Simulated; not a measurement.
# C2H7AlSi: a spread of methods and bases, part 2 of 2

Gaussian basis; the settings change from run to run. Earlier steps stand in the parts before.

## 7. PBEsol/def2-mTZVP

Options: multiplicity 3, atoms shaken by 0.08 Å, D3(BJ) dispersion, the search for lower states set to off.

Contents of in.yaml:

```yaml
crystal:
  periodic: [false, false, false]
  atoms:
    - {symbol: C, position_ang: [-1.063430, 1.629060, -0.292642]}
    - {symbol: Si, position_ang: [0.002338, 0.001129, -0.544390]}
    - {symbol: C, position_ang: [1.094520, -0.636560, 0.647648]}
    - {symbol: Al, position_ang: [0.154705, -2.370582, 0.169453]}
    - {symbol: H, position_ang: [-0.311812, 2.450779, -0.256529]}
    - {symbol: H, position_ang: [-1.523965, 1.250915, 0.630663]}
    - {symbol: H, position_ang: [-1.937004, 1.789547, -0.877182]}
    - {symbol: H, position_ang: [0.593111, 0.269519, -1.844202]}
    - {symbol: H, position_ang: [2.167752, -0.502455, 0.610899]}
    - {symbol: H, position_ang: [0.877106, -0.506911, 1.567350]}
    - {symbol: H, position_ang: [-0.020404, -3.706696, 0.476546]}
basis:
  gaussian: {orbitals: def2-mTZVP}
magnetization: {spin_polarized: true, initial_magnetization: 2}
hamiltonian: {xc: {name: PBEsol}, dispersion: d3bj}
scf: {lower_state_search: off}
output: {forces: true}
```

Launch:

```console
$ dft run in.yaml --threads 2 --pin off --events-out ev --progress --plain --max-ram 4352MiB
```

The log of the run, cut to the lines that bear on the results:

```text
Functional definition: PBEsol
  name "PBEsol"
  cite "Perdew et al., Phys. Rev. Lett. 100, 136406 (2008) doi:10.1103/PhysRevLett.100.136406"
  cite "Perdew, Burke & Ernzerhof, Phys. Rev. Lett. 77, 3865 (1996) doi:10.1103/PhysRevLett.77.3865"
  parent pbesol
[...]
1121 factors; their error is unknown
[...]
mean field -16610.02952665 eV, -610.4073264221 hartree, gradient 4.7e-6 eV, S^2 2.004958; 0 other end points of the search recorded, 0 dependent functions left out
[...]
reference -16610.02957918 eV, -610.4073283526 hartree; 24, 22 occupied and 79, 81 virtual orbitals, 1121 factors
Total energy: -16610.12598564 eV, -610.4108712244 hartree
Atom 0 at    -1.063430     1.629060    -0.292642 Å, force     1.047137    -2.326345     1.205017 eV/Å
Atom 1 at     0.002338     0.001129    -0.544390 Å, force    -1.788283     2.318080    -1.884182 eV/Å
Atom 2 at     1.094520    -0.636560     0.647648 Å, force     2.285975    -1.396365    -4.170289 eV/Å
Atom 3 at     0.154705    -2.370582     0.169453 Å, force     0.891291     3.550946    -1.295983 eV/Å
Atom 4 at    -0.311812     2.450779    -0.256529 Å, force    -0.631195    -0.170181     0.328575 eV/Å
Atom 5 at    -1.523965     1.250915     0.630663 Å, force     0.153846     1.124617     0.986669 eV/Å
Atom 6 at    -1.937004     1.789547    -0.877182 Å, force    -0.540637     0.310251    -1.393541 eV/Å
Atom 7 at     0.593111     0.269519    -1.844202 Å, force     0.610161    -0.371383    -0.946865 eV/Å
Atom 8 at     2.167752    -0.502455     0.610899 Å, force     0.789306    -0.326301    -0.820449 eV/Å
Atom 9 at     0.877106    -0.506911     1.567350 Å, force    -2.063816     1.176150     6.969947 eV/Å
Atom 10 at    -0.020404    -3.706696     0.476546 Å, force    -0.753786    -3.889469     1.021101 eV/Å
Dipole moment:    -0.023915     0.382372     0.153124 e Å
Checks for a lower state left out: stability, starts, cluster_reference, orbital_swaps, neighbouring_geometries, increment
```

It took 1.5 s on 2 threads of AMD EPYC 9B14, shared host; peak memory 0.43 GiB.

Largest force 7.364 eV/Å, dipole 1.98 D, ⟨S²⟩ 2.005.

## 8. B97M-V/x2c-TZVPPall

Set apart from the defaults: multiplicity 3, the search for lower states set to off.

Contents of in.yaml:

```yaml
crystal:
  periodic: [false, false, false]
  atoms:
    - {symbol: C, position_ang: [-1.072461, 1.536712, -0.230898]}
    - {symbol: Si, position_ang: [-0.020032, 0.043655, -0.653546]}
    - {symbol: C, position_ang: [1.200746, -0.657484, 0.639272]}
    - {symbol: Al, position_ang: [0.089174, -2.165690, 0.074613]}
    - {symbol: H, position_ang: [-0.452173, 2.435913, -0.180006]}
    - {symbol: H, position_ang: [-1.568511, 1.403837, 0.732309]}
    - {symbol: H, position_ang: [-1.841879, 1.692463, -0.990652]}
    - {symbol: H, position_ang: [0.685561, 0.257816, -1.951857]}
    - {symbol: H, position_ang: [2.270448, -0.461102, 0.586305]}
    - {symbol: H, position_ang: [0.845316, -0.423585, 1.655852]}
    - {symbol: H, position_ang: [-0.070690, -3.719633, 0.339310]}
basis:
  gaussian: {orbitals: x2c-TZVPPall}
magnetization: {spin_polarized: true, initial_magnetization: 2}
hamiltonian: {xc: {name: B97M-V}}
scf: {lower_state_search: off}
```

Launched as before.

The log of the run, cut to the lines that bear on the results:

```text
Functional definition: B97M-V
  name "B97M-V"
  cite "Mardirossian & Head-Gordon, J. Chem. Phys. 142, 074111 (2015) doi:10.1063/1.4907719"
  cite "Becke, J. Chem. Phys. 107, 8554 (1997) doi:10.1063/1.475007"
  cite "Vydrov & Van Voorhis, J. Chem. Phys. 133, 244103 (2010) doi:10.1063/1.3521275"
  # Of w^i u^j: cxij and so on, Table III.
[...]
  gx(w, u) = cx00 + cx01*u + cx02*u^2 + (cx10 + cx11*u)*w
  gss(w, u) = css00 + css02*u^2 + css10*w + (css32*w^3 + css42*w^4)*u^2
  gos(w, u) = cos00 + cos01*u + cos03*u^3 + cos10*w + cos32*w^3*u^2
[...]
      + integral(e_c_pw_mod_opposite_spin*gos(b97_w_opposite, b97_u_opposite)) + vv10(b, c)
[...]
1342 factors; their error is unknown
[...]
mean field -16686.16969471 eV, -613.2054259887 hartree, gradient 1.7e-6 eV, S^2 2.007153; 0 other end points of the search recorded, 0 dependent functions left out
reference -16686.16977007 eV, -613.2054287581 hartree; 24, 22 occupied and 220, 222 virtual orbitals, 1342 factors
Total energy: -16686.16977007 eV, -613.2054287581 hartree
Relativity: scalar
Checks for a lower state left out: stability, starts, cluster_reference, orbital_swaps, neighbouring_geometries, increment
```

Wall time 9.5 s (2 threads of AMD EPYC 9B14, shared host); peak memory 0.43 GiB.

⟨S²⟩ 2.007.

## 9. wPBEh/def2-TZVP

Options: density fitting with def2-universal-jkfit, high accuracy.

Changes to in.yaml since step 8:

```diff
@@ -15,5 +15,5 @@
 basis:
-  gaussian: {orbitals: x2c-TZVPPall}
-magnetization: {spin_polarized: true, initial_magnetization: 2}
-hamiltonian: {xc: {name: B97M-V}}
-scf: {lower_state_search: off}
+  gaussian: {orbitals: def2-TZVP, fitting: {mean_field: def2-universal-jkfit}}
+hamiltonian: {xc: {name: wPBEh}}
+accuracy: high
+output: {forces: true}
```

Launched as before.

The log of the run, cut to the lines that bear on the results:

```text
Functional definition: wPBEh
  name "wPBEh"
  cite "Heyd, Scuseria & Ernzerhof, J. Chem. Phys. 118, 8207 (2003) doi:10.1063/1.1564060"
  cite "Krukau, Vydrov, Izmaylov & Scuseria, J. Chem. Phys. 125, 224106 (2006) doi:10.1063/1.2404663"
  cite "Heyd & Scuseria, J. Chem. Phys. 120, 7274 (2004) doi:10.1063/1.1668634"
  cite "Ernzerhof & Perdew, J. Chem. Phys. 109, 3313 (1998) doi:10.1063/1.476928"
  cite "Perdew, Burke & Ernzerhof, Phys. Rev. Lett. 77, 3865 (1996) doi:10.1103/PhysRevLett.77.3865"
  parent pbe
[...]
532 factors; integrals over basis functions are off by at most 6.7e-1 eV
532 factors; integrals over basis functions are off by at most 8.1e-10 eV
[...]
mean field -16654.52441818 eV, -612.0424835259 hartree, gradient 5.7e-8 eV, S^2 0.000000; 0 other end points of the search recorded, 0 dependent functions left out
[...]
Atom 1 at    -0.020032     0.043655    -0.653546 Å, force     0.002419     0.000276    -0.013162 eV/Å
Atom 2 at     1.200746    -0.657484     0.639272 Å, force     0.015953    -0.000529     0.026517 eV/Å
Atom 3 at     0.089174    -2.165690     0.074613 Å, force    -0.002001    -0.024311    -0.000955 eV/Å
Atom 4 at    -0.452173     2.435913    -0.180006 Å, force    -0.007982    -0.004771    -0.001010 eV/Å
Atom 5 at    -1.568511     1.403837     0.732309 Å, force     0.002933     0.006089    -0.010766 eV/Å
Atom 6 at    -1.841879     1.692463    -0.990652 Å, force     0.005388     0.002816     0.008409 eV/Å
Atom 7 at     0.685561     0.257816    -1.951857 Å, force    -0.002765     0.000560     0.000399 eV/Å
Atom 8 at     2.270448    -0.461102     0.586305 Å, force    -0.005713    -0.003521     0.001776 eV/Å
Atom 9 at     0.845316    -0.423585     1.655852 Å, force     0.008779    -0.001820    -0.010940 eV/Å
Atom 10 at    -0.070690    -3.719633     0.339310 Å, force     0.001689     0.002496    -0.001028 eV/Å
Dipole moment:    -0.058143     0.019907     0.117537 e Å
```

It took 5.5 s on 2 threads of AMD EPYC 9B14, shared host; peak memory 0.43 GiB.

Largest force 0.031 eV/Å, dipole 0.64 D.

## 10. SVWN5/def2-TZVPP

This run has unrestricted orbitals, high accuracy.

Changes to in.yaml since step 9:

```diff
@@ -15,5 +15,5 @@
 basis:
-  gaussian: {orbitals: def2-TZVP, fitting: {mean_field: def2-universal-jkfit}}
-hamiltonian: {xc: {name: wPBEh}}
+  gaussian: {orbitals: def2-TZVPP}
+magnetization: {spin_polarized: true, initial_magnetization: 0}
+hamiltonian: {xc: {name: SVWN5}}
 accuracy: high
-output: {forces: true}
```

Same command.

The log of the run:

```text
Functional definition: SVWN5
  name "SVWN5"
  cite "Dirac, Proc. Camb. Phil. Soc. 26, 376 (1930) doi:10.1017/S0305004100016108"
  cite "Slater, Phys. Rev. 81, 385 (1951) doi:10.1103/PhysRev.81.385"
  cite "Vosko, Wilk & Nusair, Can. J. Phys. 58, 1200 (1980) doi:10.1139/p80-159"
  exchange = slater_x
  correlation = vwn5_c
4260 factors; integrals over basis functions are off by at most 4.3e-8 eV
mean field evaluation 1: about -16560.3526 eV, gradient 6.7e1 eV
mean field evaluation 2: about -16469.1822 eV, gradient 1.2e2 eV
mean field evaluation 4: about -16580.6754 eV, gradient 1.4e1 eV
mean field evaluation 8: about -16581.8534 eV, gradient 7.3e-1 eV
mean field evaluation 16: about -16581.8532 eV, gradient 2.3e-4 eV
mean field -16581.85319023 eV, -609.3718651572 hartree, gradient 6.1e-8 eV, S^2 0.000000; 0 other end points of the search recorded, 0 dependent functions left out
reference -16581.85319456 eV, -609.3718653164 hartree; 23, 23 occupied and 221, 221 virtual orbitals, 4260 factors
Total energy: -16581.85319456 eV, -609.3718653164 hartree
```

Wall time 14 s (2 threads of AMD EPYC 9B14, shared host); peak memory 1.6 GiB.

⟨S²⟩ 0.000.

## 11. All runs side by side

```
              level  charge  multiplicity  geometry  functions  energy (eV)   time
        wB97/STO-3G       0             3   relaxed         35   -16458.875   14 s
    SVWN5/def2-TZVP       0             1   relaxed        178   -16581.778  1.6 s
     B2PLYP/pcseg-2       0             1   relaxed        226   -16654.005  4.1 s
CAM-B3LYP/6-31++G**       0             1    shaken        126   -16655.612  9.5 s
   B3LYP/def2-TZVPP       0             1   relaxed        244   -16664.496  4.7 s
  PBEsol/def2-mTZVP       0             3    shaken        103   -16610.126  1.5 s
B97M-V/x2c-TZVPPall       0             3   relaxed        244   -16686.170  9.5 s
    wPBEh/def2-TZVP       0             1   relaxed        178   -16654.524  5.5 s
   SVWN5/def2-TZVPP       0             1   relaxed        244   -16581.853   14 s
```

## 12. What came out

What follows sums up all 2 parts.

| quantity | value |
| --- | --- |
| runs | 9 |
| quickest | PBEsol/def2-mTZVP, 1.5 s |
| slowest | wB97/STO-3G, 14 s |
| spread of total energies, same state and geometry | 82.7 eV |
| dipole, same state and geometry | 0.61 to 0.64 D |

**Reading.** Run time spans a factor of 9, from PBEsol/def2-mTZVP to wB97/STO-3G. The jobs differ in tasks and options as well as level. The totals spread over 83 eV; they can't be compared across methods or bases. At the PBE0-D4/def2-TZVP geometry and in the same state, runs without warnings or point charges leave forces up to 0.18 eV/Å (B3LYP/def2-TZVPP), against 14.9 eV/Å where the atoms were moved.
